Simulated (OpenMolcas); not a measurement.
# Au⁴⁺ among point charges: CASSCF and CASPT2 levels and susceptibility

How does a field of 3 point charges split the states of Au⁴⁺, and what χT follows?

Program: OpenMolcas 26.06. Level of theory: state-averaged CASSCF and CASPT2, spin-orbit coupling by RASSI with atomic mean-field integrals. These are calculated values, not measurements, unless marked.

### 1 The atom as given

```
Species                           : Au⁴⁺ (gold, Z = 79, 75 electrons)
Basis                             : ANO-RCC-VTZP [8s7p5d3f1g], 84 functions
Scalar Hamiltonian                : DKH2, point nucleus
Inactive shells                   : 1s 2s 2p 3s 3p 3d 4s 4p 4d 4f 5s 5p
Active space                      : 7 electrons in 5 orbitals (5d)
Some configurations of this space : 5d⁷
Orbitals                          : optimised for each spin and parity, averaged over all roots
```

Outer shells as boxes (Hund's rule):

5d7
```
5d [↑↓][↑↓][↑ ][↑ ][↑ ]
```

The ion sits among 3 point charges of -2 e arranged as a planar triangle (D3h), 1.79 Å from the ion.

Each step is its own input file, run in one work folder so that later steps find the files of earlier ones. Labels, J, g values, rates, χT and fits are worked out afterwards by a script from the matrices that RASSI stores.

### 2 Basis and integrals

a.inp reads:

```
&GATEWAY
Coord
1

Au 0.0 0.0 0.0
Basis=ANO-RCC-VTZP
Group=NoSym
NoMove
AngMom=0.0 0.0 0.0
AMFI
XField
3 Angstrom 0
1.790000 0.000000 0.000000 -2.000000
-0.895000 1.550185 0.000000 -2.000000
-0.895000 -1.550185 0.000000 -2.000000
&SEWARD
```

Started as:

```console
OMP_NUM_THREADS=1 MOLCAS_MEM=1689 MOLCAS_PROJECT=a pymolcas a.inp > a.log
```

The log of the run:

```text
Basis set label: AU.ANO-RCC...8S7P5D3F1G.

      Electronic valence basis set:
      ------------------
      Associated Effective Charge  79.000000 au
      Associated Actual Charge     79.000000 au
      Nuclear Model: Point charge

      Shell  nPrim  nBasis  Cartesian Spherical Contaminant
         s      24       8        X
         p      21       7        X
         d      15       5                 X
         f      11       3                 X
         g       4       1                 X
                  Relativistic Douglas-Kroll-Hess integrals:
                    - DKH order of Hamiltonian: 2
                    - DKH order of Properties : 0
                  Atomic mean-field integrals
```

### 3 Reference wave functions, quartets, 10 roots

a.inp reads:

```
&RASSCF
FileOrb=start.orb
Symmetry=1
Spin=4
nActEl=7 0 0
Inactive=34
Ras2=5
CIRoot=10 10 1
SDav=10
CIMx=300
Iter=120 100
PrWF=0.3
OrbListing=Nothing
MaxOrb=0
>>> COPY $Project.JobIph JOB001
```

start.orb holds the contracted functions of the basis, ordered by shell, or the orbitals of the step before.

The log of the run, shortened:

```text
[...]
      Number of active orbitals                  5
[...]
      Spin quantum number                      1.5
[...]
      Active orbitals                            5
[...]
      Number of CSFs                            10
      Number of root(s) required                10
[...]
      Convergence after  9 iterations
[...]
      Natural orbitals and occupation numbers for root  1
      sym 1:   1.023202   1.976798   1.000000   1.976798   1.023202
      Natural orbitals and occupation numbers for root  2
      sym 1:   1.066328   1.933672   1.933672   1.066328   1.000000
      Natural orbitals and occupation numbers for root  3
      sym 1:   1.066328   1.066328   1.933672   1.933672   1.000000
::    RASSCF root number  1 Total energy: -18997.04831264
::    RASSCF root number  2 Total energy: -18997.04709186
::    RASSCF root number  3 Total energy: -18997.04709186
[...]
::    RASSCF root number  7 Total energy: -18996.99329892
::    RASSCF root number  8 Total energy: -18996.95413816
::    RASSCF root number  9 Total energy: -18996.95413815
::    RASSCF root number 10 Total energy: -18996.86976837
```

### 4 Reference wave functions, doublets, 40 roots

a.inp reads:

```
&RASSCF
FileOrb=start.orb
Symmetry=1
Spin=2
nActEl=7 0 0
Inactive=34
Ras2=5
CIRoot=40 40 1
SDav=40
CIMx=300
Iter=120 100
PrWF=0.3
OrbListing=Nothing
MaxOrb=0
>>> COPY $Project.JobIph JOB002
```

The log of the run, shortened:

```text
[...]
      Number of active orbitals                  5
[...]
      Spin quantum number                      0.5
[...]
      Active orbitals                            5
[...]
      Number of CSFs                            40
      Number of root(s) required                40
[...]
      Convergence after  7 iterations
[...]
      Natural orbitals and occupation numbers for root  1
      sym 1:   1.032431   1.941917   1.092074   1.929775   1.003802
      Natural orbitals and occupation numbers for root  2
      sym 1:   1.026924   1.929775   1.007799   1.941917   1.093585
      Natural orbitals and occupation numbers for root  3
      sym 1:   1.500001   0.995896   1.999995   1.499995   1.004113
::    RASSCF root number  1 Total energy: -18996.98060492
::    RASSCF root number  2 Total energy: -18996.98060492
::    RASSCF root number  3 Total energy: -18996.97971118
[...]
::    RASSCF root number 27 Total energy: -18996.89022081
::    RASSCF root number 28 Total energy: -18996.89022080
::    RASSCF root number 29 Total energy: -18996.86130623
::    RASSCF root number 30 Total energy: -18996.86083649
```

### 5 RASSI: spin-orbit coupling between the states

a.inp reads:

```
&RASSI
NrOfJobIphs=2 10 40
1 2 3 4 5 6 7 8 9 10
1 2 3 4 5 6 7 8 9 10 11 12 13 14 15 16 17 18 19 20 21 22 23 24 25 26 27
28 29 30 31 32 33 34 35 36 37 38 39 40
IphNames
JOB001
JOB002
EJob
SpinOrbit
DIPRint=1.0
SOCoupling=1000.0
Subsets=2
Property=9
'ANGMOM' 1 'ANGMOM' 2 'ANGMOM' 3 'MLTPL  1' 1 'MLTPL  1' 2 'MLTPL  1' 3
'AMFI' 1 'AMFI' 2 'AMFI' 3
SOProperty=3
'ANGMOM' 1 'ANGMOM' 2 'ANGMOM' 3
```

The log of the run:

```text
SPIN-FREE ENERGIES:
  (Shifted by EMIN (a.u.) =     -18997.0483126429)

 SF State       Relative EMIN(au)   Rel lowest level(eV)    D:o, cm**(-1)      L_eff

     1             0.0000000000        0.0000000000              0.0000         2.8
     2             0.0012207840        0.0332192246            267.9311         2.6
     3             0.0012207854        0.0332192628            267.9314         2.6
     4             0.0403135964        1.0969888437           8847.8117         3.0
     5             0.0403136132        1.0969893009           8847.8154         3.0
     6             0.0549155801        1.4943290599          12052.5767         3.0
     7             0.0550137229        1.4969996622          12074.1165         3.0
    11             0.0677077275        1.8424211241          14860.1285         4.3
    12             0.0677077275        1.8424211241          14860.1285         4.3
    13             0.0686014668        1.8667410097          15056.2816         5.0
    14             0.0686014668        1.8667410097          15056.2816         5.0
    15             0.0699745126        1.9041034899          15357.6304         3.6
    16             0.0699745269        1.9041038781          15357.6335         3.6
    17             0.0777330830        2.1152249462          17060.4397         4.1
    18             0.0780175650        2.1229660955          17122.8763         4.1
    19             0.0842261486        2.2919102605          18485.5029         1.9
    20             0.0855379119        2.3276051589          18773.4017         2.2
    21             0.0855379119        2.3276051589          18773.4017         2.2
    22             0.0906208385        2.4659186375          19888.9751         3.0
     8             0.0941744850        2.5626182861          20668.9104         1.6
     9             0.0941744886        2.5626183825          20668.9112         1.6
    23             0.1010727318        2.7503291433          22182.9005         3.9
    24             0.1010727327        2.7503291677          22182.9007         3.9
    25             0.1239427042        3.3726527962          27202.2793         4.6
    26             0.1239427042        3.3726527962          27202.2793         4.6
    27             0.1289496747        3.5088994038          28301.1823         3.3
    28             0.1289496784        3.5088995060          28301.1831         3.3
    29             0.1344816026        3.6594308314          29515.3002         3.2
    30             0.1405314655        3.8240559865          30843.0916         4.5
    31             0.1407644189        3.8303949723          30894.2189         4.5
    32             0.1468477301        3.9959303031          32229.3514         4.2
    33             0.1504748766        4.0946299888          33025.4181         3.9
    34             0.1504748792        4.0946300586          33025.4186         3.9
    35             0.1553506467        4.2273064517          34095.5259         2.1
    36             0.1553506485        4.2273065012          34095.5263         2.1
    37             0.1580918368        4.3018980331          34697.1476         4.3
    38             0.1580918447        4.3018982480          34697.1493         4.3
    10             0.1785442772        4.8584372887          39185.9394         1.3
    39             0.1870064090        5.0887036263          41043.1627         3.4
    40             0.1874761565        5.1014861073          41146.2603         3.4
Eigenvalues of complex Hamiltonian:
   -----------------------------------
  (Shifted by EMIN (a.u.) =     -18997.0483126429)

 SO State       Relative EMIN(au)   Rel lowest level(eV)    D:o, cm**(-1)     J-value

     1            -0.0516457096        0.0000000000              0.0000         4.2
     2            -0.0516457096        0.0000000000              0.0000         4.2
     3            -0.0491382631        0.0682310957            550.3209         3.8
     4            -0.0491382631        0.0682310957            550.3209         3.8
     5            -0.0384524254        0.3590075526           2895.5912         3.5
     6            -0.0384524254        0.3590075526           2895.5912         3.5
     7            -0.0201250159        0.8577217697           6917.9926         3.0
     8            -0.0201250159        0.8577217697           6917.9926         3.0
     9            -0.0154796970        0.9841273360           7937.5223         1.7
    10            -0.0154796970        0.9841273360           7937.5223         1.7
    11            -0.0118975110        1.0816035844           8723.7212         2.2
    12            -0.0118975110        1.0816035844           8723.7212         2.2
    13            -0.0079080471        1.1901624280           9599.3074         2.6
    14            -0.0079080471        1.1901624280           9599.3074         2.6
    15             0.0104177298        1.6888322201          13621.3505         2.1
    16             0.0104177298        1.6888322201          13621.3505         2.1
    17             0.0169986490        1.8679081555          15065.6953         2.6
    18             0.0169986490        1.8679081555          15065.6953         2.6
    19             0.0235264828        2.0455395618          16498.3892         3.0
    20             0.0235264828        2.0455395618          16498.3892         3.0
    21             0.0382966586        2.4474565190          19740.0681         1.7
    22             0.0382966586        2.4474565190          19740.0681         1.7
    23             0.0416386098        2.5383956459          20473.5416         2.4
    24             0.0416386098        2.5383956459          20473.5416         2.4
    25             0.0475405144        2.6989946517          21768.8600         3.1
    26             0.0475405144        2.6989946517          21768.8600         3.1
    27             0.0493490697        2.7482079476          22165.7920         2.2
    28             0.0493490697        2.7482079476          22165.7920         2.2
    29             0.0506787134        2.7843893951          22457.6150         2.1
    30             0.0506787134        2.7843893951          22457.6150         2.1
    31             0.0545932344        2.8909089396          23316.7531         1.5
    32             0.0545932344        2.8909089396          23316.7531         1.5
    33             0.0550562038        2.9035069784          23418.3631         1.9
    34             0.0550562038        2.9035069784          23418.3631         1.9
    35             0.0582104357        2.9893379998          24110.6370         3.4
    36             0.0582104357        2.9893379998          24110.6370         3.4
    37             0.0586988492        3.0026284102          24217.8314         3.0
    38             0.0586988492        3.0026284102          24217.8314         3.0
    39             0.0696585983        3.3008583745          26623.2183         2.2
    40             0.0696585983        3.3008583745          26623.2183         2.2
    41             0.0709410333        3.3357552098          26904.6802         1.8
Weights of the five most important spin-orbit-free states for each spin-orbit state.

 SO State  Total energy (au)           Spin-free states, spin, and weights
 -------------------------------------------------------------------------------------------------------
    1        -0.051646       1 1.5  0.4889    2 1.5  0.1814    3 1.5  0.1814   22 0.5  0.0632   24 0.5  0.0215
    2        -0.051646       1 1.5  0.4889    2 1.5  0.1814    3 1.5  0.1814   22 0.5  0.0632   24 0.5  0.0215
    3        -0.049138       3 1.5  0.2936    2 1.5  0.2936    1 1.5  0.1865   21 0.5  0.0381   20 0.5  0.0381
    4        -0.049138       3 1.5  0.2936    2 1.5  0.2936    1 1.5  0.1865   21 0.5  0.0381   20 0.5  0.0381
    5        -0.038452       2 1.5  0.3161    3 1.5  0.3161    4 1.5  0.1058    5 1.5  0.1058   15 0.5  0.0296
    6        -0.038452       2 1.5  0.3161    3 1.5  0.3161    4 1.5  0.1058    5 1.5  0.1058   15 0.5  0.0296
    7        -0.020125       4 1.5  0.2864    5 1.5  0.2864    6 1.5  0.0888    7 1.5  0.0886   17 0.5  0.0699
    8        -0.020125       4 1.5  0.2864    5 1.5  0.2864    6 1.5  0.0888    7 1.5  0.0886   17 0.5  0.0699
    9        -0.015480       6 1.5  0.3267    7 1.5  0.3257   12 0.5  0.1153   11 0.5  0.1153   26 0.5  0.0298
   10        -0.015480       6 1.5  0.3267    7 1.5  0.3257   12 0.5  0.1153   11 0.5  0.1153   26 0.5  0.0298
   11        -0.011898       1 1.5  0.5321   21 0.5  0.1271   20 0.5  0.1271    3 1.5  0.0354    2 1.5  0.0354
   12        -0.011898       1 1.5  0.5321   21 0.5  0.1271   20 0.5  0.1271    3 1.5  0.0354    2 1.5  0.0354
```

These steps took 19 s in all on 1 thread, shared host.

Spin-free states, with their symmetry labels:

| state | degeneracy | E (cm-1) | free-ion L (%) |
| --- | --- | --- | --- |
| 4A2 | 1 | 0 | F (90) |
| 4E | 2 | 268 | F (76) |
| 4E | 2 | 8848 | F (100) |
| 4A1 | 1 | 12053 | F (100) |
| 4A2 | 1 | 12074 | F (100) |
| 2E | 2 | 14860 | G (65) |
| 2E | 2 | 15056 | H (100) |
| 2E | 2 | 15358 | G (37) |
| 2A2 | 1 | 17060 | G (63) |
| 2A1 | 1 | 17123 | G (62) |
| 2A2 | 1 | 18486 | P (78) |
| 2E | 2 | 18773 | D (49) |
| 2A1 | 1 | 19889 | D (57) |
| 4E | 2 | 20669 | P (76) |
| 2E | 2 | 22183 | G (61) |
| 2E | 2 | 27202 | H (65) |
| 2E | 2 | 28301 | G (52) |
| 2A1 | 1 | 29515 | G (53) |
| 2A1 | 1 | 30843 | H (57) |
| 2A2 | 1 | 30894 | H (58) |
| 2A2 | 1 | 32229 | H (66) |
| 2E | 2 | 33025 | H (46) |
| 2E | 2 | 34096 | D (52) |
| 2E | 2 | 34697 | H (70) |

With spin-orbit coupling:

| E (cm-1) | Degeneracy | Label | 2S+1 | g |
| --- | --- | --- | --- | --- |
| 0.0 | 2 | E1/2 | 4 | 1.38 6.18 6.18 |
| 550.3 | 2 | E3/2 | 4 | 0.00 0.00 4.14 |
| 2896 | 2 | E1/2 | 4 | 0.01 0.01 7.16 |
| 6918 | 2 | E1/2 | 4 | 0.01 0.01 8.98 |
| 7938 | 2 | E3/2 | 4 | 0.00 0.00 11.17 |
| 8724 | 2 | E3/2 | 4 | 0.00 0.00 4.95 |
| 9599 | 2 | E1/2 | 4 | 2.52 3.33 3.33 |
| 13621 | 2 | E1/2 | 4 | 0.41 0.41 1.25 |
| 15066 | 2 | E1/2 | 4 | 0.00 0.00 6.15 |
| 16498 | 2 | E3/2 | 4 | 0.00 0.00 2.88 |
| 19740 | 2 | E1/2 | 4 | 0.01 0.01 8.15 |
| 20474 | 2 | E1/2 | 4 | 0.68 1.37 1.37 |
| 21769 | 2 | E3/2 | 2 | 0.00 0.00 2.27 |
| 22166 | 2 | E1/2 | 4 | 1.67 1.73 1.73 |
| 22458 | 2 | E3/2 | 2 | 0.00 0.00 9.59 |
| 23317 | 2 | E1/2 | 4 | 0.01 0.01 5.49 |
| 23418 | 2 | E1/2 | 2 | 0.00 0.00 11.95 |
| 24111 | 2 | E1/2 | 2 | 1.59 1.59 4.34 |
| 24218 | 2 | E1/2 | 2 | 1.58 1.58 6.65 |
| 26623 | 2 | E3/2 | 4 | 0.00 0.00 1.50 |
| 26905 | 2 | E1/2 | 4 | 0.00 0.00 6.56 |
| 27130 | 2 | E1/2 | 2 | 0.77 3.61 3.61 |
| 28544 | 2 | E1/2 | 4 | 1.43 1.43 1.57 |
| 29470 | 2 | E3/2 | 4 | 0.00 0.00 3.59 |

The table of states holds 24 of 33 computed; the rest, higher up, is left out. Labels of spin-orbit levels are those of the rotation subgroup (D3 for D3h). Principal g values are given for doublets only; a zero marks a field direction without first-order Zeeman splitting.

Powder χT (cm³ K/mol): 2.46 at 2 K, 2.48 at 5 K, 2.51 at 10 K, 2.56 at 20 K, 2.73 at 50 K, 3.00 at 100 K, 3.27 at 150 K, 3.49 at 200 K, 3.66 at 250 K, 3.79 at 300 K.

(Continued in part 2 of 2.)
